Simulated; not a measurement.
# InSe: symmetry broken, then relaxed, part 2 of 3

Aim: for InSe, break the symmetry and see whether a relaxation comes back.

DFT r2SCAN, scalar-relativistic, plane waves, PAW. Earlier steps stand in the parts before.

## Step 5: Relaxation of the disturbed structure

input.yaml reads:

```yaml
crystal:
  lattice:
    - [-1.6423826481, 0.0, 4.8022569849]
    - [5.8153674192, -2.0505493495, -0.0768517917]
    - [0.0, 8.202197398, 0.0]
  atoms:
    - { symbol: In, position: [0.0552780179, 0.7728293872, 0.9433297225] }
    - { symbol: In, position: [0.0403875255, 0.7798532712, 0.4448409421] }
    - { symbol: In, position: [0.9716015157, 0.2313847042, 0.5538760695] }
    - { symbol: In, position: [0.9327329409, 0.2159326374, 0.0579532659] }
    - { symbol: Se, position: [0.672589028, 0.3314371844, 0.8323595457] }
    - { symbol: Se, position: [0.6645104518, 0.3159389652, 0.3294844917] }
    - { symbol: Se, position: [0.3126539001, 0.6671395401, 0.6633401073] }
    - { symbol: Se, position: [0.3502466201, 0.6854843103, 0.1748158553] }
basis:
  ecutwfc: 500
kpoints:
  mp_grid: { grid: [6, 4, 4] }
hamiltonian:
  xc: r2scan
scf:
  occupations: { method: gaussian, width: 0.05 }
output:
  forces: true
  stress: true
  eigenvalues: true
relax:
  adjacent_minimum: "off"
  f_tol: 0.01
  max_steps: 80
  cell: { stress_tol: 0.1 }
```

Command:

```console
> dft run input.yaml --threads 2 --pin off --max-ram 5120MiB --backend cpu --events-out ev --progress --plain --runs-dir out
```

The program printed:

```text
Warning: RAYON_NUM_THREADS=2 ignored (pool sized by the plan → 2); use --threads N
Engine: dft, x86_64-unknown-linux-gnu
Pseudopotentials: kind: paw
Pseudopotential: In, paw, valence charge 13, recommended cutoff 500 eV (meta_gga), In.paw
Pseudopotential: Se, paw, valence charge 16, recommended cutoff 500 eV (meta_gga), Se.paw
Functional definition: r2SCAN
  parameter k0 = 0.174
  parameter k1 = 0.065
  parameter a1 = 4.9479
  exchange = r2scan_x(k0 = k0, k1 = k1, a1 = a1)
  correlation = r2scan_c
Crystal: 8 atoms, lattice volume = 228.027 Å³
Basis set: ecut = 500 eV, 5793 PW (Γ), exchange–correlation on 160×180×240 points (64 copies of the dense FFT grid, shifted against one another)
Bands: 70, of which v1, the nominal top of the filled ones, is band 58 counted from 1 (57 counted from 0)
Symmetry: 1 space group operations
Space group: P1 (ITA 1), of the structure as read, at distance tolerance 6.1e-5 Å
k-points: 52 of 96 (time reversal used)
Non-local potential: In, projectors of the file, l = 0: 2, l = 1: 2, l = 2: 2, l = 3: 2
Non-local potential: Se, projectors of the file, l = 0: 2, l = 1: 2, l = 2: 3, l = 3: 1
PAW form: soft (Blöchl's): semilocal exchange-correlation on the pseudo side does not see the compensation charge
PAW frozen core: In, regenerated for the run's functional (the file was generated under x = pbe(κ = 0.804, μ = 0.2195149727645171), c = pbe(β = 0.06672455060314922))
PAW frozen core: Se, regenerated for the run's functional (the file was generated under x = pbe(κ = 0.804, μ = 0.2195149727645171), c = pbe(β = 0.06672455060314922))
PAW one-centre angular grid: In, 590 points (default); XC on 289 of its mesh's 2783 points in the sphere
PAW one-centre angular grid: Se, 590 points (default); XC on 160 Gauss nodes
Initial density: superposition of atomic densities (neutral atoms: chi_scale 0, normalization atom), corrected by the library's trained network
Initial wavefunctions: pseudopotential atomic-orbital guess
Functional: x = r2scan, c = r2scan; τ floored in thin density (d = 2e-4 eV/Å³)
SCF iter   1: F=—  HF=-44364.787181 eV  |F-HF|=—  |Δ(HF+E_count)|=         —  Δρ=6.68e-3  dr2=8.80e-2  dr2_τ=2.88e-2  ethr=1.77e-3  ⟨swp⟩=6.2  Hψ=14478  notcnv=0  defer=17
preconditioner: auto → Resta (q_TF=auto, 2.438 Å⁻¹)  ε∞=3.1  [insulator: Δε(μ)=1.535 eV  Ē_g=14.697 eV  σ=0.050 eV  W_gap=1.00  n_scr=56 (ndim 8)  ℏωp=21.4 eV  f_vac=0.050  D(μ)=0.00/eV (n_scr^D=0)  ε∞_Penn≈3.1]
SCF iter   2: F=—  HF=-44364.812802 eV  |F-HF|=—  |Δ(HF+E_count)|=   2.56e-2  Δρ=2.98e-3  dr2=1.75e-2  dr2_τ=6.13e-4  ethr=7.59e-5  ⟨swp⟩=2.9  Hψ=7452  notcnv=0  defer=280
SCF iter   3: F=—  HF=-44364.813133 eV  |F-HF|=—  |Δ(HF+E_count)|=   3.32e-4  Δρ=7.49e-4  dr2=1.29e-3  dr2_τ=3.84e-5  ethr=1.51e-5  ⟨swp⟩=2.3  Hψ=5258  notcnv=0  defer=280
SCF iter   4: F=—  HF=-44364.813386 eV  |F-HF|=—  |Δ(HF+E_count)|=   2.53e-4  Δρ=2.36e-4  dr2=1.10e-4  dr2_τ=4.39e-6  ethr=1.11e-6  ⟨swp⟩=2.0  Hψ=5596  notcnv=0  defer=280
SCF iter   5: F=—  HF=-44364.813430 eV  |F-HF|=—  |Δ(HF+E_count)|=   4.40e-5  Δρ=6.17e-5  dr2=1.05e-5  dr2_τ=2.93e-7  ethr=9.44e-8  ⟨swp⟩=2.0  Hψ=5596  notcnv=0  defer=280
SCF iter   6: F=—  HF=-44364.813414 eV  |F-HF|=—  |Δ(HF+E_count)|=   1.58e-5  Δρ=1.64e-5  dr2=9.64e-7  dr2_τ=3.31e-8  ethr=9.03e-9  ⟨swp⟩=2.0  Hψ=6376  notcnv=0  defer=280
SCF iter   7: F=—  HF=-44364.813415 eV  |F-HF|=—  |Δ(HF+E_count)|=   5.12e-7  Δρ=6.89e-6  dr2=2.09e-7  dr2_τ=1.07e-8  ethr=8.62e-11  ⟨swp⟩=10.7  Hψ=18645  notcnv=0
SCF iter   8: F=-44364.813415 eV  HF=-44364.813415 eV  |F-HF|=6.64e-9  |Δ(HF+E_count)|=   1.14e-8  Δρ=2.24e-6  dr2=1.28e-8  dr2_τ=3.39e-10  ethr=8.62e-11  ⟨swp⟩=4.0  Hψ=12801  notcnv=0
SCF 1 converged in 8 iterations: F = -44364.813415 eV  dr2 = 1.28e-8
relax step   1: F+E_penalty+E_count = -44364.81341481 eV  Δ(F+E_penalty+E_count) = +0.000e0 eV  max|allowed force component| = 9.554e-1 eV/Å  Δτ_max = 0.0000 Å  P = +0.288 GPa  Ω = 228.027 Å³  (8 SCF iters, dr2 threshold 1.00e-7 eV, accepted)
Crystal: 8 atoms, lattice volume = 227.499 Å³
Basis set: ecut = 500 eV, 5777 PW (Γ), exchange–correlation on 160×180×240 points (64 copies of the dense FFT grid, shifted against one another)
Initial density: handed on by an earlier stage of this run
Initial wavefunctions: those handed on with the density
iter 1 solved again at ethr=2.38e-4 eV; its pass at ethr=3.10e-3 eV (dr2=2.76e-1 eV) is discarded
SCF iter   1: F=—  HF=-44364.288077 eV  |F-HF|=—  |Δ(HF+E_count)|=         —  Δρ=1.20e-2  dr2=2.75e-1  dr2_τ=9.17e-1  ethr=2.38e-4  ⟨swp⟩=2.6  Hψ=15945  notcnv=0
preconditioner: auto → Resta (q_TF=auto, 2.439 Å⁻¹)  ε∞=3.1  [insulator: Δε(μ)=1.548 eV  Ē_g=14.660 eV  σ=0.050 eV  W_gap=1.00  n_scr=56 (ndim 8)  ℏωp=21.5 eV  f_vac=0.052  D(μ)=0.00/eV (n_scr^D=0)  ε∞_Penn≈3.1]
SCF iter   2: F=—  HF=-44364.885869 eV  |F-HF|=—  |Δ(HF+E_count)|=   5.98e-1  Δρ=5.13e-3  dr2=3.73e-2  dr2_τ=2.36e-3  ethr=2.37e-4  ⟨swp⟩=3.7  Hψ=6936  notcnv=0
SCF iter   3: F=—  HF=-44364.888157 eV  |F-HF|=—  |Δ(HF+E_count)|=   2.29e-3  Δρ=1.94e-3  dr2=6.50e-3  dr2_τ=2.22e-4  ethr=3.21e-5  ⟨swp⟩=2.0  Hψ=7176  notcnv=0
SCF iter   4: F=—  HF=-44364.891180 eV  |F-HF|=—  |Δ(HF+E_count)|=   3.02e-3  Δρ=4.80e-4  dr2=6.53e-4  dr2_τ=2.90e-5  ethr=5.60e-6  ⟨swp⟩=2.0  Hψ=7278  notcnv=0
SCF iter   5: F=—  HF=-44364.891318 eV  |F-HF|=—  |Δ(HF+E_count)|=   1.39e-4  Δρ=1.52e-4  dr2=7.57e-5  dr2_τ=4.03e-6  ethr=5.63e-7  ⟨swp⟩=2.0  Hψ=6656  notcnv=0
SCF iter   6: F=—  HF=-44364.891326 eV  |F-HF|=—  |Δ(HF+E_count)|=   7.80e-6  Δρ=5.17e-5  dr2=7.77e-6  dr2_τ=1.67e-7  ethr=6.53e-8  ⟨swp⟩=2.0  Hψ=6656  notcnv=0
SCF iter   7: F=-44364.891333 eV  HF=-44364.891333 eV  |F-HF|=2.68e-7  |Δ(HF+E_count)|=   6.74e-6  Δρ=1.31e-5  dr2=5.25e-7  dr2_τ=3.79e-8  ethr=6.90e-10  ⟨swp⟩=4.5  Hψ=15494  notcnv=0
SCF 2 converged in 7 iterations: F = -44364.891333 eV  dr2 = 5.25e-7
relax step   2: F+E_penalty+E_count = -44364.89133271 eV  Δ(F+E_penalty+E_count) = -7.792e-2 eV  max|allowed force component| = 6.454e-1 eV/Å  Δτ_max = 0.1948 Å  P = +0.392 GPa  Ω = 227.499 Å³  energy of the carried Pulay correction = +3.708e-5 eV  (7 SCF iters, dr2 threshold 8.00e-7 eV, accepted)
Crystal: 8 atoms, lattice volume = 227.922 Å³
Basis set: ecut = 500 eV, 5785 PW (Γ), exchange–correlation on 160×180×240 points (64 copies of the dense FFT grid, shifted against one another)
iter 1 solved again at ethr=8.27e-5 eV; its pass at ethr=3.10e-3 eV (dr2=9.59e-2 eV) is discarded
SCF iter   1: F=—  HF=-44364.748317 eV  |F-HF|=—  |Δ(HF+E_count)|=         —  Δρ=6.91e-3  dr2=9.53e-2  dr2_τ=3.52e-1  ethr=8.27e-5  ⟨swp⟩=2.4  Hψ=14540  notcnv=0
preconditioner: auto → Resta (q_TF=auto, 2.438 Å⁻¹)  ε∞=3.1  [insulator: Δε(μ)=1.499 eV  Ē_g=14.644 eV  σ=0.050 eV  W_gap=1.00  n_scr=56 (ndim 8)  ℏωp=21.4 eV  f_vac=0.052  D(μ)=0.00/eV (n_scr^D=0)  ε∞_Penn≈3.1]
SCF iter   2: F=—  HF=-44364.985965 eV  |F-HF|=—  |Δ(HF+E_count)|=   2.38e-1  Δρ=2.93e-3  dr2=1.18e-2  dr2_τ=8.11e-4  ethr=8.22e-5  ⟨swp⟩=3.4  Hψ=6973  notcnv=0  defer=1
SCF iter   3: F=—  HF=-44364.987523 eV  |F-HF|=—  |Δ(HF+E_count)|=   1.56e-3  Δρ=1.24e-3  dr2=2.39e-3  dr2_τ=8.58e-5  ethr=1.02e-5  ⟨swp⟩=2.0  Hψ=4887  notcnv=0  defer=5
SCF iter   4: F=—  HF=-44364.988687 eV  |F-HF|=—  |Δ(HF+E_count)|=   1.16e-3  Δρ=2.57e-4  dr2=2.22e-4  dr2_τ=9.95e-6  ethr=2.06e-6  ⟨swp⟩=2.0  Hψ=6995  notcnv=0  defer=5
SCF iter   5: F=—  HF=-44364.988690 eV  |F-HF|=—  |Δ(HF+E_count)|=   3.68e-6  Δρ=9.41e-5  dr2=2.93e-5  dr2_τ=1.39e-6  ethr=1.92e-7  ⟨swp⟩=2.0  Hψ=6542  notcnv=0  defer=5
SCF iter   6: F=—  HF=-44364.988691 eV  |F-HF|=—  |Δ(HF+E_count)|=   7.71e-7  Δρ=3.00e-5  dr2=2.75e-6  dr2_τ=6.75e-8  ethr=2.53e-8  ⟨swp⟩=2.0  Hψ=6542  notcnv=0  defer=5
SCF iter   7: F=-44364.988693 eV  HF=-44364.988693 eV  |F-HF|=4.35e-8  |Δ(HF+E_count)|=   2.01e-6  Δρ=8.27e-6  dr2=1.90e-7  dr2_τ=1.40e-8  ethr=6.90e-10  ⟨swp⟩=7.3  Hψ=15374  notcnv=0
SCF 3 converged in 7 iterations: F = -44364.988693 eV  dr2 = 1.90e-7
relax step   3: F+E_penalty+E_count = -44364.98869302 eV  Δ(F+E_penalty+E_count) = -9.736e-2 eV  max|allowed force component| = 4.088e-2 eV/Å  Δτ_max = 0.1094 Å  P = +0.011 GPa  Ω = 227.922 Å³  energy of the carried Pulay correction = +7.343e-6 eV  (7 SCF iters, dr2 threshold 8.00e-7 eV, accepted)
Crystal: 8 atoms, lattice volume = 228.162 Å³
Basis set: ecut = 500 eV, 5787 PW (Γ), exchange–correlation on 160×180×240 points (64 copies of the dense FFT grid, shifted against one another)
iter 1 solved again at ethr=3.22e-6 eV; its pass at ethr=3.10e-3 eV (dr2=3.73e-3 eV) is discarded
SCF iter   1: F=—  HF=-44364.974540 eV  |F-HF|=—  |Δ(HF+E_count)|=         —  Δρ=1.31e-3  dr2=3.70e-3  dr2_τ=1.72e-2  ethr=3.22e-6  ⟨swp⟩=2.6  Hψ=14849  notcnv=0
preconditioner: auto → Resta (q_TF=auto, 2.437 Å⁻¹)  ε∞=3.1  [insulator: Δε(μ)=1.529 eV  Ē_g=14.642 eV  σ=0.050 eV  W_gap=1.00  n_scr=56 (ndim 8)  ℏωp=21.4 eV  f_vac=0.052  D(μ)=0.00/eV (n_scr^D=0)  ε∞_Penn≈3.1]
SCF iter   2: F=—  HF=-44364.989206 eV  |F-HF|=—  |Δ(HF+E_count)|=   1.47e-2  Δρ=5.19e-4  dr2=3.93e-4  dr2_τ=4.19e-5  ethr=3.19e-6  ⟨swp⟩=2.3  Hψ=6278  notcnv=0
SCF iter   3: F=—  HF=-44364.989282 eV  |F-HF|=—  |Δ(HF+E_count)|=   7.58e-5  Δρ=2.92e-4  dr2=1.35e-4  dr2_τ=2.98e-6  ethr=3.39e-7  ⟨swp⟩=1.0  Hψ=3642  notcnv=0
SCF iter   4: F=—  HF=-44364.989337 eV  |F-HF|=—  |Δ(HF+E_count)|=   5.50e-5  Δρ=4.41e-5  dr2=6.47e-6  dr2_τ=3.19e-7  ethr=1.17e-7  ⟨swp⟩=3.0  Hψ=6656  notcnv=0
SCF iter   5: F=—  HF=-44364.989312 eV  |F-HF|=—  |Δ(HF+E_count)|=   2.48e-5  Δρ=1.71e-5  dr2=9.39e-7  dr2_τ=3.37e-8  ethr=5.57e-9  ⟨swp⟩=2.0  Hψ=6552  notcnv=0
SCF iter   6: F=-44364.989312 eV  HF=-44364.989312 eV  |F-HF|=5.88e-8  |Δ(HF+E_count)|=   1.95e-7  Δρ=5.25e-6  dr2=8.43e-8  dr2_τ=1.54e-9  ethr=9.01e-11  ⟨swp⟩=4.2  Hψ=15251  notcnv=0
SCF 4 converged in 6 iterations: F = -44364.989312 eV  dr2 = 8.43e-8
relax step   4: F+E_penalty+E_count = -44364.98931219 eV  Δ(F+E_penalty+E_count) = -6.192e-4 eV  max|allowed force component| = 9.317e-3 eV/Å  Δτ_max = 0.0170 Å  P = +0.002 GPa  Ω = 228.162 Å³  energy of the carried Pulay correction = -9.501e-6 eV  (6 SCF iters, dr2 threshold 1.04e-7 eV, accepted)
Initial wavefunctions: pseudopotential atomic-orbital guess (no wavefunctions were taken with the density)
iter 1 solved again at ethr=3.25e-8 eV; its pass at ethr=3.10e-3 eV (dr2=3.77e-5 eV) is discarded
SCF iter   1: F=—  HF=-44364.989337 eV  |F-HF|=—  |Δ(HF+E_count)|=         —  Δρ=1.36e-5  dr2=9.04e-8  dr2_τ=5.15e-9  ethr=3.25e-8  ⟨swp⟩=3.1  Hψ=24089  notcnv=0
preconditioner: auto → Resta (q_TF=auto, 2.437 Å⁻¹)  ε∞=3.1  [insulator: Δε(μ)=1.525 eV  Ē_g=14.643 eV  σ=0.050 eV  W_gap=1.00  n_scr=56 (ndim 8)  ℏωp=21.4 eV  f_vac=0.052  D(μ)=0.00/eV (n_scr^D=0)  ε∞_Penn≈3.1]
SCF iter   2: F=—  HF=-44364.989321 eV  |F-HF|=—  |Δ(HF+E_count)|=   1.64e-5  Δρ=7.20e-6  dr2=3.34e-8  dr2_τ=2.53e-8  ethr=7.79e-11  ⟨swp⟩=2.2  Hψ=5819  notcnv=0
SCF iter   3: F=—  HF=-44364.989322 eV  |F-HF|=—  |Δ(HF+E_count)|=   7.37e-7  Δρ=9.98e-7  dr2=3.57e-9  dr2_τ=2.28e-10  ethr=2.88e-11  ⟨swp⟩=2.0  Hψ=6341  notcnv=0
SCF iter   4: F=—  HF=-44364.989322 eV  |F-HF|=—  |Δ(HF+E_count)|=   8.11e-9  Δρ=7.82e-7  dr2=1.90e-10  dr2_τ=3.49e-10  ethr=1.00e-12  ⟨swp⟩=3.6  Hψ=14737  notcnv=0
SCF iter   5: F=-44364.989322 eV  HF=-44364.989322 eV  |F-HF|=2.04e-10  |Δ(HF+E_count)|=   9.38e-9  Δρ=1.26e-7  dr2=1.16e-11  dr2_τ=8.78e-12  ethr=1.00e-12  ⟨swp⟩=4.0  Hψ=10642  notcnv=0
SCF 5 converged in 5 iterations: F = -44364.989322 eV  dr2 = 1.16e-11
relax step   5: F+E_penalty+E_count = -44364.98932153 eV  Δ(F+E_penalty+E_count) = -9.340e-6 eV  max|allowed force component| = 9.360e-3 eV/Å  Δτ_max = 0.0000 Å  P = +0.002 GPa  Ω = 228.162 Å³  stress off target by 8.13e-2 GPa  SCF on the basis re-selected at this cell (its energy is not comparable with the rows above)  (5 SCF iters)
basis re-selected at this cell: Δ(F+E_penalty+E_count) = -9.340e-6 eV, ΔP = +0.000 GPa vs the last step (what re-selecting the basis moved, of the pressure what is left beyond the Pulay correction that the steps carried, after the strain that the cell walked since its last selection, with what the two solves' SCF thresholds leave and, on support functions, any second-order correction that the steps lacked; it is no measure of the basis error at this ecutwfc). This SCF's stress stands 8.13e-2 GPa from its target on what of the cell is left free (relax.cell.stress_tol is 1.00e-1 GPa) and its largest allowed force component is 9.36e-3 eV/Å (relax.f_tol is 1.00e-2 eV/Å): within both
SCF converged after 5 iterations
Free energy (F): -44364.989322 eV
Harris-Foulkes:  -44364.989322 eV  (|F-HF|=2.04e-10)
Internal energy: -44364.989322 eV  (E = F + TS)
E sigma→0 (E₀):  -44364.989322 eV
Fermi energy:    7.708357 eV
--- Per-component energies (eV) ---
  E_band       = -1867.351024
  E_kinetic    = 1444.417530
  E_local      = -15546.453016  (includes V_loc(G=0)·N_el)
  E_nonlocal   = -909.703425
  E_hartree    = 7183.245865
  E_xc         = -1195.615338
  E_vxc        = -847.289606  (∫ρ·V_xc dr)
  E_paw        = -24438.662042  (= ΣΔE_a)
  E_vpaw       = -424.796855  (= ΣTr[D̂ρ^β])
  E_aug_tail   = -0.000797  (compensation charges beyond the density's cutoff)
  E_vtau       = 49.983342  (kinetic-family band-sum trace: ∫τ·v_τ [+ j·A + Jᵃ·Aᵃ] dr)
  E_ewald      = -10899.021201
  E_core_change = -3.196898  (= ΣΔE_core)
  E_smearing   = -0.000000  (= −TS)
  E_closure    = 0.000000  (closes the sum)
  Σ components = -44364.989322   (vs F -44364.989322, Δ=0.00e0)
--- Forces (eV/Å), atoms counted from 1 ---
  atom   1  In     0.00187776     0.00208357     0.00172518
  atom   2  In     0.00375567    -0.00515325    -0.00141456
  atom   3  In    -0.00443028    -0.00038601    -0.00358787
  atom   4  In    -0.00015615     0.00384992     0.00400709
  atom   5  Se     0.00249218     0.00402724    -0.00259844
  atom   6  Se     0.00703959     0.00665102    -0.00168425
  atom   7  Se    -0.00936027    -0.00445871     0.00363777
  atom   8  Se    -0.00121835    -0.00661373    -0.00008497
  max |Σ_I F_I| component: 1.47e-7 eV/Å
--- Stress (GPa, compression-positive) ---
        0.007890       0.056171      -0.010330
        0.056171      -0.001503      -0.048302
       -0.010330      -0.048302       0.000692
  P = ⅓ Tr σ = 0.0024 GPa (0.024 kbar)
--- Band table (eV; the first three rows and the last of 52) ---
  k-point 0: bands = ["-40.7784", "-40.7779", "-40.7778", "-40.7775", "-40.7765", "-40.7760", "-40.7757", "-40.7755", "-40.7533", "-40.7528", "-40.7527", "-40.7523", "-40.7512", "-40.7509", "-40.7506", "-40.7503", "-40.7411", "-40.7407", "-40.7392", "-40.7386", "-8.0791", "-8.0720", "-7.9795", "-7.9483", "-7.9128", "-7.7720", "-7.7576", "-7.7237", "-7.6874", "-7.6823", "-7.6820", "-7.6754", "-7.6300", "-7.6246", "-7.6023", "-7.5759", "-7.5470", "-7.5123", "-7.3874", "-7.3487", "-6.6588", "-5.4331", "-5.1707", "-4.9172", "0.8557", "1.8492", "2.2506", "3.1040", "3.3103", "4.4789", "4.7086", "4.7339", "4.9284", "5.0875", "5.3613", "5.5905", "5.7758", "5.7981", "8.9501", "9.7950", "10.0289", "10.2841", "11.0381", "11.0860", "11.1174", "11.8673", "12.1940", "12.8989", "12.9964", "13.4828"]
  k-point 1: bands = ["-40.7784", "-40.7779", "-40.7778", "-40.7775", "-40.7765", "-40.7760", "-40.7758", "-40.7755", "-40.7533", "-40.7528", "-40.7527", "-40.7523", "-40.7512", "-40.7509", "-40.7506", "-40.7503", "-40.7411", "-40.7407", "-40.7392", "-40.7386", "-8.0698", "-8.0682", "-7.9694", "-7.9461", "-7.9166", "-7.8143", "-7.7588", "-7.7107", "-7.6990", "-7.6809", "-7.6777", "-7.6689", "-7.6399", "-7.6336", "-7.5966", "-7.5741", "-7.5434", "-7.5175", "-7.3816", "-7.3541", "-6.5216", "-5.7412", "-5.0064", "-4.9086", "1.0859", "2.0209", "2.1129", "2.8441", "3.4827", "4.2056", "4.5811", "4.6270", "4.8958", "5.0184", "5.5584", "5.6253", "5.7279", "5.8673", "9.2115", "9.4450", "9.9516", "10.4103", "10.7727", "11.0702", "11.7598", "11.8539", "12.4183", "12.9395", "13.5688", "13.6784"]
  k-point 2: bands = ["-40.7784", "-40.7779", "-40.7778", "-40.7775", "-40.7765", "-40.7760", "-40.7758", "-40.7755", "-40.7533", "-40.7528", "-40.7527", "-40.7523", "-40.7512", "-40.7509", "-40.7506", "-40.7503", "-40.7411", "-40.7407", "-40.7392", "-40.7386", "-8.0631", "-8.0625", "-7.9447", "-7.9443", "-7.8984", "-7.8978", "-7.7293", "-7.7291", "-7.6911", "-7.6910", "-7.6620", "-7.6617", "-7.6507", "-7.6506", "-7.5844", "-7.5844", "-7.5303", "-7.5301", "-7.3678", "-7.3674", "-6.1768", "-6.1744", "-4.9140", "-4.9125", "1.6377", "1.6385", "2.4174", "2.4212", "3.7996", "3.8021", "4.4766", "4.4801", "4.8971", "4.9007", "5.6669", "5.6706", "5.8436", "5.8452", "9.5494", "9.5568", "9.8925", "9.8955", "10.5749", "10.5784", "12.8275", "12.8303", "13.0931", "13.0980", "13.3633", "13.3653"]
  k-point 51: bands = ["-40.7784", "-40.7780", "-40.7778", "-40.7775", "-40.7765", "-40.7761", "-40.7757", "-40.7754", "-40.7532", "-40.7529", "-40.7527", "-40.7523", "-40.7511", "-40.7509", "-40.7507", "-40.7503", "-40.7411", "-40.7407", "-40.7391", "-40.7386", "-8.0714", "-8.0704", "-7.9304", "-7.9296", "-7.8792", "-7.8784", "-7.7810", "-7.7807", "-7.7304", "-7.7301", "-7.6582", "-7.6580", "-7.6510", "-7.6508", "-7.5744", "-7.5742", "-7.5166", "-7.5164", "-7.3671", "-7.3668", "-5.8335", "-5.8313", "-5.1175", "-5.1158", "1.1765", "1.1773", "2.2491", "2.2519", "3.3199", "3.3206", "3.7962", "3.7993", "5.4746", "5.4769", "6.2085", "6.2114", "6.3216", "6.3236", "9.4045", "9.4071", "10.7858", "10.7874", "11.3338", "11.3364", "12.3930", "12.3974", "13.1370", "13.1384", "13.7965", "13.7972"]
--- Relaxed structure (4 steps of the walk, 4 accepted, 1 SCFs on fresh bases) ---
  F+E_penalty+E_count = -44364.98932153 eV   max|allowed force component| = 9.360e-3 eV/Å   (the final SCF, on the basis selected at the relaxed cell)
  cell:  # Å, volume = 228.1620 Å³
    - [-1.6434130171259493, 0.0020811263776974857, 4.805587850447447]
    - [5.815115916611561, -2.0592798163862183, -0.07912748692207468]
    - [-0.010737641037437835, 8.206671679427728, -0.00011775837135185674]
  atoms:
    - { symbol: In, position: [0.04739561228508392, 0.776154769846304, 0.9445745929784493] }
    - { symbol: In, position: [0.047623244780503775, 0.7760762547931466, 0.44453955825342045] }
    - { symbol: In, position: [0.9530740248369785, 0.2240971570701649, 0.5555697428914972] }
    - { symbol: In, position: [0.9518919963692571, 0.22364178248118027, 0.05530294175121725] }
    - { symbol: Se, position: [0.6686599690756961, 0.3232573865781256, 0.8304621970510997] }
    - { symbol: Se, position: [0.6687788628851983, 0.32304524550449176, 0.33065359868355393] }
    - { symbol: Se, position: [0.3314315092927706, 0.6772216392854066, 0.6695713611630972] }
    - { symbol: Se, position: [0.3311447804745119, 0.6765057644411808, 0.1693260072276644] }
```

Run time: 7.4 min. Hardware: 2 threads of Intel Xeon Platinum 8259CL at 2.50GHz (Skylake/Cascade Lake), shared host; peak memory 1.4 GiB.

Relaxation path:

| step | energy from step 1 (eV/cell) | largest force component (eV/Å) | pressure (GPa) | volume (Å³) |
| --- | --- | --- | --- | --- |
| 1 | 0.0000 | 0.9554 | 0.29 | 228.03 |
| 2 | -0.0779 | 0.6454 | 0.39 | 227.50 |
| 3 | -0.1753 | 0.0409 | 0.01 | 227.92 |
| 4 | -0.1759 | 0.0093 | 0.00 | 228.16 |
| 5 | -0.1759 | 0.0094 | 0.00 | 228.16 |

Step 1 is the start. Step 5 repeats the geometry before it on a plane-wave basis chosen anew for that cell, so its energy need not be comparable with the rows above.

|  | before | after | change |
| --- | --- | --- | --- |
| a (Å) | 5.075 | 5.079 | +0.1 % |
| b (Å) | 6.167 | 6.169 | 0.0 % |
| c (Å) | 8.202 | 8.207 | +0.1 % |
| α (°) | 109.42 | 109.57 | +0.1 % |
| β (°) | 90.00 | 89.95 | -0.1 % |
| γ (°) | 108.48 | 108.50 | 0.0 % |
| volume (Å³/atom) | 28.50 | 28.52 | +0.1 % |
| shortest distance (Å) | 2.544 | 2.679 | +5.3 % |
| space group (0.01 Å) | P1 | P-1 | changed |

(Continued in part 3 of 3.)
